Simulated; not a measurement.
Set up this calculation, as the native input.

| Item | Value |
| --- | --- |
| Task | single point |
| Functional | PBEsol |
| Potentials or basis | all-electron LAPW, scalar-relativistic |
| Cutoff | 310 eV (chosen from the basis error) |
| Basis error allowed | 0.001 eV/atom |
| k mesh | 9 × 9 × 9 |
| Occupations | fermi-dirac, width 0.05 eV |
| Spin | collinear spin, ferromagnetic start |
| Starting moments | [2.0, 4.0] μB |

The system is MnCo.

```
CELL_PARAMETERS angstrom
2.85360 0.00000 0.00000
0.00000 2.85360 0.00000
0.00000 0.00000 2.85360
ATOMIC_POSITIONS crystal
Co 0.50000 0.50000 0.50000
Mn 0.00000 0.00000 0.00000
```

The cell comes from a database or a generator and needn't be the stable form of this composition.

These files were run (other wordings do the same):

input.yaml

```yaml
crystal:
  lattice:
    - [2.8536, 0.0, 0.0]
    - [0.0, 2.8536, 0.0]
    - [0.0, 0.0, 2.8536]
  atoms:
    - { symbol: Co, position: [0.5, 0.5, 0.5], spin: 2.0 }
    - { symbol: Mn, position: [0.0, 0.0, 0.0], spin: 4.0 }
kpoints:
  mp_grid: { grid: [9, 9, 9] }
scf:
  occupations: { method: fermi_dirac, width: 0.05 }
hamiltonian:
  xc: pbesol
  pseudopotentials: { kind: all_electron, lapw: { basis_error: 0.001 } }
magnetization:
  spin_polarized: true
output:
  forces: true
  stress: true
  eigenvalues: true
  populations: true
```

Potentials or basis: all-electron LAPW, scalar-relativistic.

Launch:

```sh
$ dft run input.yaml --threads 2 --pin off --max-ram 6144MiB --backend cpu --events-out ev --progress --plain --runs-dir out
```

Results of the run:

```yaml
Pressure: -9.4 GPa
Band_gap_on_the_k_mesh: none (metal or under the smearing width)
Net_moment: 4.02 μB per cell
Absolute_moment: 4.14 μB per cell
Site_moments: Co +1.24; Mn +2.80 μB
```

It took 10 s on 2 threads of Intel(R) Xeon(R) Platinum 8488C (Sapphire Rapids), on a shared host, peak memory 0.48 GiB.
